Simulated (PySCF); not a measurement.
# 4-amino-1-fluorobenzene: NMR shifts in gas and solvents

Aim: compute the NMR shifts of 4-amino-1-fluorobenzene (`Nc1ccc(F)cc1`), and see what a dielectric continuum does where one was used.

Computed with PySCF 2.14.0, with density-fitted response routines of our own, on a single molecule, in the gas phase or a continuum. Atoms are numbered from 0 throughout.

**The experiment to reproduce.**

From Viesser, Ducati, Tormena, Autschbach, PCCP 2018 (ESI), for a solution: ¹³C shift of C4 in CDCl3 against TMS 156.69 ppm.

From G. Saielli, R. Bini, A. Bagno, Computational 19F NMR. 2. Organic compounds, RSC Adv. 2014, ESI (exp. from Berger-Braun-Kalinowski 1994 and Everett 1995): ¹⁹F shift of F5 against CFCl3 (phase not stated) -127.3 ppm.

The results are compared with them further down.

### 1 The molecule as given

14 atoms, charge 0, multiplicity 1; geometry from: GFN2-xTB. The atoms were then displaced at random by about 0.01 Å, so the start is not that level's minimum.

Bonds of the start (Å): N0–C1 1.41, C1–C2 1.40, C2–C3 1.33, C3–C4 1.41, C4–F5 1.36, C4–C6 1.38, C6–C7 1.39, C7–C1 1.38, N0–H8 1.02, N0–H9 0.98, C2–H10 1.09, C3–H11 1.09, C6–H12 1.09, C7–H13 1.07.

### 2 Optimising the geometry at PBE0-D3(BJ)/def2-TZVP

What the job is given:

```
{"job": {"xc": "PBE0", "basis": "def2-TZVP", "d3": "d3bj", "grid": 2, "shake": 0.01, "kind": "geom"}, "charge": 0, "multiplicity": 1}
N      2.317410    -0.257810     0.110140
C      0.922030    -0.095920     0.025880
C      0.311230     1.155350     0.204840
C     -1.009390     1.293670     0.204040
C     -1.827770     0.161270     0.004190
F     -3.178210     0.300120     0.004260
C     -1.255060    -1.083840    -0.173350
C      0.125660    -1.201110    -0.172240
H      2.842390     0.606630    -0.012950
H      2.685110    -1.068390    -0.290740
H      0.947700     2.022660     0.372560
H     -1.505070     2.253630     0.355190
H     -1.930490    -1.928330    -0.334050
H      0.547310    -2.173020    -0.305540
```

Command:

```
$ OMP_NUM_THREADS=1 python probes_run.py task.json out
```

The driver reads the jobs from task.json and runs them one after another.

Output:

```text
step   0  E = -386.56381367  max force = 0.070125
step   1  E = -386.56596892  max force = 0.017828
step   2  E = -386.56877364  max force = 0.009077
step   3  E = -386.56904067  max force = 0.012623
step   4  E = -386.56985839  max force = 0.003489
step   5  E = -386.56981991  max force = 0.005838
step   6  E = -386.57003645  max force = 0.001321
step   7  E = -386.57011526  max force = 0.000558
step   8  E = -386.57017811  max force = 0.000756
step   9  E = -386.57018570  max force = 0.000995
step  10  E = -386.57019810  max force = 0.000354
optimisation converged
```

Run time: 4.4 min. Hardware: 1 thread of Intel Xeon 6975P-C, shared host; peak memory 1.3 GiB.

The steps of the relaxation: (the energy doesn't fall at every step)

```csv
step,energy from step 0 (eV),largest force component (eV/Å)
0,0.0000,3.6060
1,-0.0586,0.9168
2,-0.1350,0.4668
3,-0.1422,0.6491
4,-0.1645,0.1794
5,-0.1634,0.3002
6,-0.1693,0.0679
7,-0.1715,0.0287
8,-0.1732,0.0389
9,-0.1734,0.0512
10,-0.1737,0.0182
```

Distances of close pairs at the start and the end, largest changes first:

```csv
bond,before (Å),after (Å),change (Å)
C2–C3,1.328,1.385,+0.057
C3–C4,1.411,1.380,-0.032
N0–H9,0.976,1.007,+0.031
C1–C7,1.377,1.395,+0.019
N0–C1,1.407,1.389,-0.018
C7–H13,1.068,1.085,+0.017
C4–F5,1.358,1.344,-0.014
N0–H8,1.019,1.007,-0.012
```

The end geometry stands in the next job.

```csv
at the end point,value
point group (found at 0.08 Å tolerance),Cs
"rotational constants (GHz, main isotopes)","5.667, 1.461, 1.163"
dipole moment (D),2.97
```

### 3 NMR shieldings: PBE0/pcSseg-2

What the job is given:

```
{"job": {"kind": "nmr", "xc": "PBE0", "basis": "pcSseg-2"}, "charge": 0, "multiplicity": 1}
N      2.328159    -0.045317    -0.003968
C      0.939252    -0.018827    -0.005393
C      0.248565     1.192429    -0.061577
C     -1.134642     1.227319    -0.003801
C     -1.834475     0.043752     0.112103
F     -3.177035     0.074688     0.167010
C     -1.181661    -1.170399     0.170644
C      0.201834    -1.197507     0.112457
H      2.770964     0.751550    -0.431238
H      2.739106    -0.912344    -0.308918
H      0.802399     2.121298    -0.147690
H     -1.672089     2.166465    -0.049078
H     -1.755205    -2.084699     0.260218
H      0.718800    -2.149937     0.163076
```

With the program's defaults for keys left out, this is: GIAO PBE0/pcSseg-2 NMR shielding, non-relativistic, gas phase.

Output:

```text
coarse grid: 12384 points
cycle   1  E = -386.4959037536  dE =  1.448e+00  |g| = 5.584e-01  |ddm| = 3.206e+00
cycle   2  E = -386.4804682262  dE =  1.544e-02  |g| = 6.596e-01  |ddm| = 1.377e+00
cycle   3  E = -386.5566981112  dE = -7.623e-02  |g| = 8.580e-02  |ddm| = 6.974e-01
cycle   4  E = -386.5578408406  dE = -1.143e-03  |g| = 4.717e-02  |ddm| = 1.174e-01
cycle   5  E = -386.5583925166  dE = -5.517e-04  |g| = 1.062e-02  |ddm| = 4.326e-02
cycle   6  E = -386.5584145451  dE = -2.203e-05  |g| = 4.263e-03  |ddm| = 1.107e-02
cycle   7  E = -386.5584188223  dE = -4.277e-06  |g| = 5.886e-04  |ddm| = 4.058e-03
final grid: 122080 points
cycle   8  E = -386.5590781153  dE = -1.158e-04  |g| = 8.285e-03  |ddm| = 8.413e-02
cycle   9  E = -386.5590704523  dE =  7.663e-06  |g| = 1.054e-02  |ddm| = 1.498e-02
cycle  10  E = -386.5590938414  dE = -2.339e-05  |g| = 1.456e-03  |ddm| = 8.324e-03
cycle  11  E = -386.5590941914  dE = -3.501e-07  |g| = 3.882e-04  |ddm| = 2.099e-03
cycle  12  E = -386.5590942179  dE = -2.650e-08  |g| = 1.698e-04  |ddm| = 4.473e-04
cycle  13  E = -386.5590942246  dE = -6.638e-09  |g| = 4.877e-05  |ddm| = 1.489e-04
cycle  14  E = -386.5590942251  dE = -5.618e-10  |g| = 5.445e-06  |ddm| = 4.058e-05
converged SCF energy = -386.5590942251

GIAO shielding tensors (ppm)
atom      isotropic    diamagn.    paramagn.     s11        s22        s33       span
  0 N      192.599     313.814    -121.215    160.243    163.361    254.191     93.948
  1 C       33.103     254.867    -221.764    -60.817      9.829    150.297    211.113
  2 C       63.933     255.409    -191.476    -23.087     53.935    160.952    184.040
  3 C       60.937     254.112    -193.175    -28.486     45.160    166.137    194.623
  4 C       17.968     251.559    -233.591    -62.598     33.845     82.655    145.253
  5 F      308.933     468.296    -159.362    237.346    321.213    368.241    130.895
  6 C       60.988     254.129    -193.142    -28.398     45.188    166.174    194.572
  7 C       64.007     255.394    -191.387    -22.940     53.956    161.005    183.945
  8 H       28.258      31.170      -2.911     21.373     27.381     36.022     14.649
  9 H       28.260      31.168      -2.908     21.375     27.380     36.025     14.650
 10 H       24.782      32.742      -7.959     21.356     24.370     28.620      7.264
 11 H       24.419      30.711      -6.292     21.542     24.300     27.415      5.873
 12 H       24.419      30.710      -6.291     21.543     24.303     27.411      5.868
 13 H       24.785      32.740      -7.955     21.355     24.381     28.620      7.265
```

Wall time 54 s (1 thread of Intel Xeon 6975P-C, shared host); peak memory 1.5 GiB.

The references, computed at this level on geometries of the same kind, shield at (ppm): ¹H TMS 31.52, ¹³C TMS 186.0, ¹⁹F CFCl3 174.3, ¹⁵N NH3 263.8. Their shielding less the atom's gives the shift. The references are single molecules in the gas phase, so shifts against H2O, NH3, PH3, H3PO4 or CFCl3 are not on the usual liquid scales and can be off by tens of ppm. Atoms listed in one row are averaged.

```csv
atoms,environment,σ (ppm),δ (ppm),measured
C4,aromatic carbon bearing fluorine,18.0,168.1,156.7 [a]
C1,aromatic carbon bearing nitrogen,33.1,152.9,–
"C3, C6",aromatic CH,61.0,125.1,–
"C2, C7",aromatic CH,64.0,122.1,–
"H11, H12",hydrogen on an aromatic CH,24.42,7.10,–
"H10, H13",hydrogen on an aromatic CH,24.78,6.74,–
"H8, H9",hydrogen on an aniline-type nitrogen,28.26,3.26,–
N0,aniline-type nitrogen,192.6,71.2,–
F5,aryl fluorine,308.9,-134.6,-127.3 [b]
```

Measured data from: [a] solution, CDCl3; Viesser, Ducati, Tormena, Autschbach, PCCP 2018 (ESI), against TMS; [b] G. Saielli, R. Bini, A. Bagno, Computational 19F NMR. 2. Organic compounds, RSC Adv. 2014, ESI (exp. from Berger-Braun-Kalinowski 1994 and Everett 1995), against CFCl3.

Charges from the same density, by scheme (e):

```csv
atoms,Mulliken,IAO,Hirshfeld,ESP fit
N0,-0.32,-0.54,-0.21,-0.74
C1,0.21,0.12,0.04,0.28
"C2, C7",-0.04,-0.19,-0.07,-0.20
"C3, C6",-0.14,-0.18,-0.07,-0.38
C4,0.38,0.27,0.07,0.49
F5,-0.28,-0.28,-0.10,-0.25
```

Mayer bond orders: N0–C1 1.08, C1–C2 1.38, C2–C3 1.37, C3–C4 1.48, C4–F5 0.81, C4–C6 1.48, C6–C7 1.37, C7–C1 1.38.

Ring of atoms C1, C2, C3, C4, C6, C7: NICS(0) -9.9, NICS(1) -9.1, NICS(1)zz -24.8 ppm (means of both faces).

The fields below are evaluated on a grid from the run's orbitals.

Frontier orbitals at PBE0/pcSseg-2, with the share of their density that lies nearest to each atom:

```csv
orbital,energy (eV),lies on
HOMO,-5.99,N0 23 %; C4 18 %; C1 14 %
LUMO,-0.44,4 C atoms about 17 % each
```

ELF in a plane through or near 14 of the atoms.

Values, 10 rows by 14 columns:
```
0.00 0.00 0.00 0.00 0.00 0.00 0.00 0.00 0.00 0.00 0.00 0.00 0.00 0.00
0.00 0.00 0.00 0.00 0.00 0.01 0.06 0.00 0.01 0.04 0.00 0.00 0.00 0.00
0.00 0.00 0.00 0.00 0.00 0.91 0.99 0.10 0.73 0.99 0.44 0.00 0.00 0.00
0.00 0.00 0.02 0.60 0.21 0.36 0.94 0.61 0.50 0.92 0.04 0.02 0.00 0.00
0.00 0.00 0.09 0.94 0.92 0.24 0.85 0.61 0.37 0.73 0.47 0.73 0.08 0.00
0.00 0.00 0.03 0.61 0.42 0.80 0.34 0.14 0.51 0.17 0.72 0.84 0.14 0.00
0.00 0.00 0.08 0.94 0.84 0.07 0.30 0.59 0.71 0.53 0.05 0.32 0.03 0.00
0.00 0.00 0.00 0.02 0.01 0.93 1.00 0.23 0.84 1.00 0.38 0.00 0.00 0.00
0.00 0.00 0.00 0.00 0.00 0.34 0.74 0.01 0.18 0.70 0.03 0.00 0.00 0.00
0.00 0.00 0.00 0.00 0.00 0.00 0.00 0.00 0.00 0.00 0.00 0.00 0.00 0.00
```
The map spans 11.6 Å across and 9.5 Å up, centred on the molecule. Atoms in the plane (x, y in Å): N0 (-2.3, 0.0), C1 (-0.9, 0.0), C2 (-0.2, -1.2), C3 (1.2, -1.2), C4 (1.8, 0.0), F5 (3.2, 0.0), C6 (1.2, 1.2), C7 (-0.2, 1.2), H8 (-2.8, -0.8), H9 (-2.8, 0.8), H10 (-0.8, -2.1), H11 (1.7, -2.1), H12 (1.7, 2.1), H13 (-0.8, 2.1).

On the surface of density 0.002 e/bohr³ the electrostatic potential runs, from the 1st to the 99th percentile, from -1.07 V near N0 to 2.04 V near H8.

### 4 NMR shieldings: KT3/pcSseg-2

Same as in step 3 but for these lines:

```diff
@@ -1,2 +1,2 @@
-{"job": {"kind": "nmr", "xc": "PBE0", "basis": "pcSseg-2"}, "charge": 0, "multiplicity": 1}
+{"job": {"kind": "nmr", "xc": "KT3", "basis": "pcSseg-2", "pop": false}, "charge": 0, "multiplicity": 1}
 N      2.328159    -0.045317    -0.003968
```

Method: GIAO KT3/pcSseg-2 NMR shielding, non-relativistic, gas phase.

Output:

```text
coarse grid: 12384 points
cycle   1  E = -392.6872908430  dE =  1.218e+00  |g| = 7.576e-01  |ddm| = 4.017e+00
cycle   2  E = -392.5410026251  dE =  1.463e-01  |g| = 1.166e+00  |ddm| = 3.000e+00
cycle   3  E = -392.7983912917  dE = -2.574e-01  |g| = 1.597e-01  |ddm| = 2.174e+00
cycle   4  E = -392.8029613197  dE = -4.570e-03  |g| = 7.173e-02  |ddm| = 1.904e-01
cycle   5  E = -392.8041907177  dE = -1.229e-03  |g| = 2.886e-02  |ddm| = 8.478e-02
cycle   6  E = -392.8043944978  dE = -2.038e-04  |g| = 7.207e-03  |ddm| = 3.116e-02
cycle   7  E = -392.8044068433  dE = -1.235e-05  |g| = 1.788e-03  |ddm| = 1.046e-02
cycle   8  E = -392.8044075207  dE = -6.774e-07  |g| = 6.464e-04  |ddm| = 2.280e-03
final grid: 122080 points
cycle   9  E = -392.8101245793  dE = -4.761e-04  |g| = 1.955e-02  |ddm| = 4.747e-01
cycle  10  E = -392.8099737982  dE =  1.508e-04  |g| = 3.639e-02  |ddm| = 5.567e-02
cycle  11  E = -392.8101768518  dE = -2.031e-04  |g| = 2.198e-03  |ddm| = 3.884e-02
cycle  12  E = -392.8101775746  dE = -7.228e-07  |g| = 1.351e-03  |ddm| = 2.745e-03
cycle  13  E = -392.8101779645  dE = -3.898e-07  |g| = 6.000e-04  |ddm| = 1.330e-03
cycle  14  E = -392.8101780678  dE = -1.033e-07  |g| = 8.170e-05  |ddm| = 6.471e-04
cycle  15  E = -392.8101780693  dE = -1.503e-09  |g| = 3.422e-05  |ddm| = 1.158e-04
cycle  16  E = -392.8101780695  dE = -2.565e-10  |g| = 6.583e-06  |ddm| = 3.240e-05
converged SCF energy = -392.8101780695

GIAO shielding tensors (ppm)
atom      isotropic    diamagn.    paramagn.     s11        s22        s33       span
  0 N      188.194     311.783    -123.590    154.257    159.511    250.812     96.555
  1 C       41.951     260.831    -218.881    -38.750     19.314    145.287    184.038
  2 C       71.938     259.035    -187.096     -6.432     66.041    156.206    162.638
  3 C       69.702     257.255    -187.552    -10.515     58.253    161.369    171.884
  4 C       24.719     254.301    -229.583    -41.632     35.914     79.874    121.506
  5 F      294.533     467.403    -172.870    221.616    312.937    349.047    127.431
  6 C       69.751     257.274    -187.523    -10.431     58.281    161.404    171.835
  7 C       72.004     259.017    -187.013     -6.301     66.058    156.256    162.557
  8 H       28.419      31.193      -2.774     21.859     27.648     35.750     13.891
  9 H       28.421      31.192      -2.771     21.862     27.647     35.754     13.891
 10 H       25.146      32.182      -7.036     21.903     24.928     28.605      6.702
 11 H       24.833      29.720      -4.886     22.124     24.960     27.416      5.292
 12 H       24.833      29.718      -4.885     22.125     24.964     27.411      5.287
 13 H       25.149      32.182      -7.033     21.902     24.939     28.605      6.703
```

It took 64 s on 1 thread of Intel Xeon 6975P-C, shared host; peak memory 1.4 GiB.

In short: δ C4 158.5, C1 141.3, C3 113.5, C2 111.3, H11 6.80, H10 6.48 ppm (means over like atoms).

### 5 NMR shieldings: wB97X-D/pcSseg-2

Same as in step 4 but for these lines:

```diff
@@ -1,2 +1,2 @@
-{"job": {"kind": "nmr", "xc": "KT3", "basis": "pcSseg-2", "pop": false}, "charge": 0, "multiplicity": 1}
+{"job": {"kind": "nmr", "xc": "wB97X-D", "basis": "pcSseg-2", "pop": false}, "charge": 0, "multiplicity": 1}
 N      2.328159    -0.045317    -0.003968
```

Method: GIAO wB97X-D/pcSseg-2 NMR shielding, non-relativistic, gas phase.

Output:

```text
coarse grid: 12384 points
cycle   1  E = -386.7930952518  dE =  1.748e+00  |g| = 5.589e-01  |ddm| = 3.113e+00
cycle   2  E = -386.8116280105  dE = -1.853e-02  |g| = 5.450e-01  |ddm| = 9.661e-01
cycle   3  E = -386.8543185911  dE = -4.269e-02  |g| = 7.027e-02  |ddm| = 4.280e-01
cycle   4  E = -386.8551146152  dE = -7.960e-04  |g| = 3.003e-02  |ddm| = 7.303e-02
cycle   5  E = -386.8553129473  dE = -1.983e-04  |g| = 6.243e-03  |ddm| = 3.478e-02
cycle   6  E = -386.8553217640  dE = -8.817e-06  |g| = 1.719e-03  |ddm| = 9.452e-03
final grid: 122080 points
cycle   7  E = -386.8617995972  dE = -2.401e-04  |g| = 9.146e-03  |ddm| = 8.542e-02
cycle   8  E = -386.8617994867  dE =  1.106e-07  |g| = 9.787e-03  |ddm| = 1.473e-02
cycle   9  E = -386.8618139533  dE = -1.447e-05  |g| = 7.010e-04  |ddm| = 6.351e-03
cycle  10  E = -386.8618140181  dE = -6.482e-08  |g| = 4.427e-04  |ddm| = 1.310e-03
cycle  11  E = -386.8618140545  dE = -3.635e-08  |g| = 6.540e-05  |ddm| = 3.725e-04
cycle  12  E = -386.8618140559  dE = -1.369e-09  |g| = 3.024e-05  |ddm| = 1.324e-04
cycle  13  E = -386.8618140562  dE = -3.482e-10  |g| = 9.751e-06  |ddm| = 5.857e-05
converged SCF energy = -386.8618140562

GIAO shielding tensors (ppm)
atom      isotropic    diamagn.    paramagn.     s11        s22        s33       span
  0 N      195.107     312.936    -117.829    161.904    168.236    255.179     93.274
  1 C       30.672     254.129    -223.457    -66.936      8.635    150.317    217.253
  2 C       62.570     253.835    -191.265    -26.720     53.017    161.413    188.133
  3 C       59.130     252.393    -193.263    -32.613     43.657    166.345    198.959
  4 C       16.659     251.518    -234.859    -67.151     34.364     82.763    149.914
  5 F      315.438     470.031    -154.593    247.050    327.853    371.410    124.360
  6 C       59.178     252.397    -193.219    -32.523     43.675    166.382    198.905
  7 C       62.645     253.837    -191.192    -26.570     53.045    161.462    188.032
  8 H       28.411      31.246      -2.834     21.451     27.535     36.248     14.797
  9 H       28.413      31.239      -2.826     21.453     27.534     36.252     14.799
 10 H       24.859      32.787      -7.928     21.429     24.417     28.731      7.302
 11 H       24.484      30.805      -6.320     21.606     24.325     27.522      5.916
 12 H       24.484      30.802      -6.317     21.606     24.329     27.518      5.912
 13 H       24.862      32.785      -7.923     21.428     24.429     28.730      7.302
```

Wall time 60 s (1 thread of Intel Xeon 6975P-C, shared host); peak memory 2 GiB.

This run: δ C4 169.6, C1 155.6, C3 127.1, C2 123.7, H11 7.15, H10 6.77 ppm (means over like atoms).

### 6 Nuclear shieldings: B97-2/pcSseg-2

Same as in step 5 but for these lines:

```diff
@@ -1,2 +1,2 @@
-{"job": {"kind": "nmr", "xc": "wB97X-D", "basis": "pcSseg-2", "pop": false}, "charge": 0, "multiplicity": 1}
+{"job": {"kind": "nmr", "xc": "B97-2", "basis": "pcSseg-2", "pop": false}, "charge": 0, "multiplicity": 1}
 N      2.328159    -0.045317    -0.003968
```

Method: GIAO B97-2/pcSseg-2 NMR shielding, non-relativistic, gas phase.

Output:

```text
coarse grid: 12384 points
cycle   1  E = -386.7932167055  dE =  1.399e+00  |g| = 5.918e-01  |ddm| = 3.194e+00
cycle   2  E = -386.7680852412  dE =  2.513e-02  |g| = 7.289e-01  |ddm| = 1.528e+00
cycle   3  E = -386.8600107349  dE = -9.193e-02  |g| = 9.408e-02  |ddm| = 8.264e-01
cycle   4  E = -386.8615042626  dE = -1.494e-03  |g| = 4.699e-02  |ddm| = 1.239e-01
cycle   5  E = -386.8620438012  dE = -5.395e-04  |g| = 1.235e-02  |ddm| = 4.334e-02
cycle   6  E = -386.8620756061  dE = -3.180e-05  |g| = 4.458e-03  |ddm| = 1.274e-02
cycle   7  E = -386.8620803709  dE = -4.765e-06  |g| = 6.759e-04  |ddm| = 4.620e-03
final grid: 122080 points
cycle   8  E = -386.8580041783  dE = -1.395e-04  |g| = 5.498e-03  |ddm| = 1.158e-01
cycle   9  E = -386.8580018704  dE =  2.308e-06  |g| = 6.866e-03  |ddm| = 1.085e-02
cycle  10  E = -386.8580087311  dE = -6.861e-06  |g| = 7.495e-04  |ddm| = 6.323e-03
cycle  11  E = -386.8580088038  dE = -7.271e-08  |g| = 3.922e-04  |ddm| = 8.981e-04
cycle  12  E = -386.8580088400  dE = -3.619e-08  |g| = 9.512e-05  |ddm| = 3.857e-04
cycle  13  E = -386.8580088423  dE = -2.225e-09  |g| = 2.765e-05  |ddm| = 9.639e-05
cycle  14  E = -386.8580088424  dE = -1.916e-10  |g| = 5.132e-06  |ddm| = 2.902e-05
converged SCF energy = -386.8580088424

GIAO shielding tensors (ppm)
atom      isotropic    diamagn.    paramagn.     s11        s22        s33       span
  0 N      192.043     313.955    -121.913    160.089    163.672    252.368     92.279
  1 C       35.278     255.660    -220.382    -55.704     12.292    149.245    204.949
  2 C       65.826     255.593    -189.767    -19.397     56.647    160.227    179.624
  3 C       62.948     254.376    -191.428    -24.468     47.966    165.346    189.814
  4 C       20.036     251.902    -231.866    -57.524     35.149     82.484    140.008
  5 F      309.890     468.677    -158.787    238.866    322.326    368.478    129.612
  6 C       62.998     254.392    -191.394    -24.381     47.994    165.382    189.763
  7 C       65.897     255.577    -189.680    -19.254     56.667    160.279    179.532
  8 H       28.385      31.213      -2.828     21.533     27.540     36.082     14.550
  9 H       28.387      31.212      -2.824     21.535     27.540     36.086     14.551
 10 H       24.960      32.840      -7.880     21.551     24.592     28.738      7.187
 11 H       24.598      30.756      -6.158     21.731     24.526     27.537      5.805
 12 H       24.598      30.755      -6.157     21.732     24.530     27.532      5.800
 13 H       24.964      32.839      -7.876     21.550     24.603     28.738      7.188
```

Run time: 45 s. Hardware: 1 thread of Intel Xeon 6975P-C, shared host; peak memory 1.8 GiB.

This run: δ C4 165.3, C1 150.1, C3 122.4, C2 119.5, H11 7.04, H10 6.67 ppm (means over like atoms).

(Part 1 of 2 ends here.)
